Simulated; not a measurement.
**CdPbS2: the effect of functional**

The system is CdPbS2.

```
Pb Cd S
1.0
     2.05279    1.18518    6.66645
    -2.05279    1.18518    6.66645
     0.00000   -2.37036    6.66645
Pb Cd S
1 1 2
Direct
  0.50000 0.50000 0.50000
  0.00000 0.00000 0.00000
  0.25872 0.25872 0.25872
  0.74128 0.74128 0.74128
```

The cell comes from a database or a generator and needn't be the stable form of this composition.

The cell isn't the ideal one: volume scaled by 1.02.

Alike in all runs:

| Property | Result |
| --- | --- |
| Program | unnamed code |
| Task | single point |
| Potentials or basis | all-electron LAPW, scalar-relativistic |
| Cutoff | 182 eV (chosen from the basis error) |
| Basis error allowed | 0.002 eV/atom |
| k mesh | 8 × 8 × 8 |
| Occupations | fermi-dirac, width 0.05 eV |
| Spin | no spin polarisation |

```csv
functional,gap on the mesh (eV),pressure (GPa)
LDA,?,?
PBEsol,0.90,-4.6
r2SCAN,1.30,-2.7
```

Q: What does the run with functional LDA give?

A: gap on the mesh 0.82 eV; pressure -6.5 GPa.

Caveats: spin-orbit coupling is left out, which as a rule narrows the gap of such compounds by several tenths of an eV.

A k mesh can miss the band edges.

Wall times with 4 atoms in the input: LDA single point, 11 s; PBEsol single point, 11 s; r2SCAN single point, 14 s. They ran on 2 threads of Intel Xeon 6975P-C (Granite Rapids). This isn't a like-for-like benchmark. The hosts were shared, and the program was a development build.
